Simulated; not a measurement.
# Nb2SnTe3: what a guessed cell relaxes into

Aim: relax a trial structure of Nb2SnTe3 and see where it ends.

Computed with an electronic-structure code (DFT PBE, scalar-relativistic, plane waves, PAW, unless a step's input says otherwise).

### 1 The system as given

Symmetry: P-4m2, No. 115, tetragonal system. Conventional cell: a = 4.104 Å, b = 4.104 Å, c = 9.003 Å, α = 90.00°, β = 90.00°, γ = 90.00°. Nb (site symmetry 2mm) has 7 Te at 3.08 to 3.24 Å and 2 Sn at 3.13 Å in its first shell of neighbours. Sn (site symmetry -4m2) is surrounded by 4 Te at 2.90 Å and 4 Nb at 3.13 Å. Te (site symmetry -4m2) is surrounded by 4 Sn at 2.90 Å and 4 Nb at 3.13 Å. Around Te (site symmetry 2mm) lie 5 Nb at 3.08 to 3.24 Å.

As a file:

```cif
data_structure
_symmetry_space_group_name_H-M 'P-4m2'
_symmetry_Int_Tables_number 115
_cell_length_a 4.1040
_cell_length_b 4.1040
_cell_length_c 9.0029
_cell_angle_alpha 90.000
_cell_angle_beta 90.000
_cell_angle_gamma 90.000
_cell_volume 151.63
loop_
_atom_site_label
_atom_site_type_symbol
_atom_site_symmetry_multiplicity
_atom_site_Wyckoff_symbol
_atom_site_fract_x
_atom_site_fract_y
_atom_site_fract_z
_atom_site_occupancy
Nb1 Nb 2 g 0.00000 0.50000 0.73723 1
Sn1 Sn 1 a 0.00000 0.00000 0.00000 1
Te1 Te 1 b 0.50000 0.50000 0.00000 1
Te2 Te 2 g 0.00000 0.50000 0.37740 1
```

A structure generator made this guess: species swapped into a database cell of Hf2CuSb3 (P-4m2, No. 115), with Nb on the Hf sites, Sn on the Cu sites and Te on the Sb sites. Its size is a rough estimate.

### 2 Probe: one point on a coarse mesh

Input file input.yaml:

```yaml
crystal:
  lattice:
    - [4.10401044, 0.0, 0.0]
    - [0.0, 4.10401044, 0.0]
    - [0.0, 0.0, 9.0028521]
  atoms:
    - { symbol: Nb, position: [0.0, 0.5, 0.73723203] }
    - { symbol: Nb, position: [0.5, 0.0, 0.26276797] }
    - { symbol: Sn, position: [0.0, 0.0, 0.0] }
    - { symbol: Te, position: [0.5, 0.5, 0.0] }
    - { symbol: Te, position: [0.0, 0.5, 0.37740001] }
    - { symbol: Te, position: [0.5, 0.0, 0.62259999] }
basis:
  ecutwfc: 420
kpoints:
  mp_grid: { grid: [4, 4, 2] }
hamiltonian:
  xc: pbe
scf:
  occupations: { method: gaussian, width: 0.1 }
  lower_state_search: "off"
output:
  forces: true
  stress: true
  eigenvalues: true
```

Run with:

```sh
> dft run input.yaml --threads 1 --pin off --max-ram 2560MiB --backend cpu --events-out ev --progress --plain --runs-dir out
```

The log of the run, cut to the lines that bear on the results:

```text
Warning: RAYON_NUM_THREADS=1 ignored (pool sized by the plan → 1); use --threads N
[...]
Pseudopotentials: kind: paw
Pseudopotential: Nb, paw, valence charge 13, recommended cutoff 420 eV (normal), Nb.paw
Pseudopotential: Sn, paw, valence charge 14, recommended cutoff 420 eV (normal), Sn.paw
Pseudopotential: Te, paw, valence charge 16, recommended cutoff 420 eV (normal), Te.paw
Functional definition: PBE
[...]
Crystal: 6 atoms, lattice volume = 151.634 Å³
Basis set: ecut = 420 eV, 2975 PW (Γ), exchange–correlation on 60×60×128 points (8 copies of the dense FFT grid, shifted against one another)
Bands: 53, of which v1, the nominal top of the filled ones, is band 44 counted from 1 (43 counted from 0)
[...]
SCF converged after 7 iterations
Free energy (F): -36067.709777 eV
[...]
E sigma→0 (E₀):  -36067.686377 eV
Entropy (-TS):   -0.046800 eV (-7.800 meV/atom)
Fermi energy:    13.242336 eV
[...]
--- Forces (eV/Å), atoms counted from 1 ---
  atom   1  Nb    -0.00000000     0.00000000     0.38665314
  atom   2  Nb     0.00000000     0.00000000    -0.38665314
  atom   3  Sn    -0.00000000     0.00000000     0.00000000
  atom   4  Te     0.00000000     0.00000000    -0.00000000
  atom   5  Te    -0.00000000     0.00000000     0.01073317
  atom   6  Te    -0.00000000    -0.00000000    -0.01073317
[...]
--- Stress (GPa, compression-positive) ---
       -1.449513      -0.000000       0.000000
       -0.000000      -1.449513      -0.000000
        0.000000      -0.000000      -8.906924
  P = ⅓ Tr σ = -3.9353 GPa (-39.353 kbar)
--- Band table (eV; the first three rows and the last of 12) ---
[...]
```

Wall time 8.7 s (1 thread of Arm Neoverse V1, shared host); peak memory 0.39 GiB.

Read-out: pressure -3.9 GPa, largest force 0.39 eV/Å, gap on this mesh none (metal). The coarse relaxation is skipped.

### 3 Spin check on a coarse mesh

input.yaml: that of step 2 with these lines changed.

```diff
@@ -6,4 +6,4 @@
   atoms:
-    - { symbol: Nb, position: [0.0, 0.5, 0.73723203] }
-    - { symbol: Nb, position: [0.5, 0.0, 0.26276797] }
+    - { symbol: Nb, position: [0.0, 0.5, 0.73723203], spin: 1.0 }
+    - { symbol: Nb, position: [0.5, 0.0, 0.26276797], spin: 1.0 }
     - { symbol: Sn, position: [0.0, 0.0, 0.0] }
@@ -25 +25,4 @@
   eigenvalues: true
+  populations: true
+magnetization:
+  spin_polarized: true
```

Run with:

```sh
> dft run input.yaml --threads 1 --pin off --max-ram 2560MiB --backend cpu --events-out ev --progress --plain --runs-dir out
```

The log of the run, cut to the lines that bear on the results:

```text
[...]
SCF converged after 18 iterations
Magnetization: 1.9405 μB (44.9702 up, 43.0298 down)
Absolute magnetization: 2.2239 μB (∫|ρ↑−ρ↓|, with the PAW one-centre terms)
Spin contamination: 0.0477 ħ² per cell (⟨S²⟩ above its minimum at these occupations)
[...]
        0.000000      -0.000000      -7.813870
  P = ⅓ Tr σ = -3.2129 GPa (-32.129 kbar)
--- Band table (eV; the first three rows and the last of 24) ---
[...]
--- Löwdin populations: 6 sites ---
  site symbol       q [e]    m [muB]
     0     Nb     12.8840     1.0397
     1     Nb     12.8840     1.0397
     2     Sn     14.1257    -0.0449
     3     Te     15.7185     0.0061
     4     Te     16.0123    -0.0719
     5     Te     16.0123    -0.0719
  spilling = 0.004126 (of n_electrons = 88.000000)
```

Run time: 44 s. Hardware: 1 thread of Arm Neoverse V1, shared host; peak memory 0.46 GiB.

Site by site:

| atom | moment in the atom's sphere (μB) | Löwdin electrons |
| --- | --- | --- |
| Nb1 | 0.82 | 12.88 |
| Nb2 | 0.82 | 12.88 |
| Sn3 | -0.02 | 14.13 |
| Te4 | 0.00 | 15.72 |
| Te5 | -0.04 | 16.01 |
| Te6 | -0.04 | 16.01 |

The Löwdin counts miss 0.36 of the 88 electrons, which the atomic orbitals do not span, so they are no charges.

The same cell is solved with trial moments on Nb. The largest site moment that stays is 0.82 μB and the cell's total 1.94 μB. The workflow keeps spin only above 0.25 μB on a site, so spin is kept from here on.

(Part 1 of 3 ends here.)
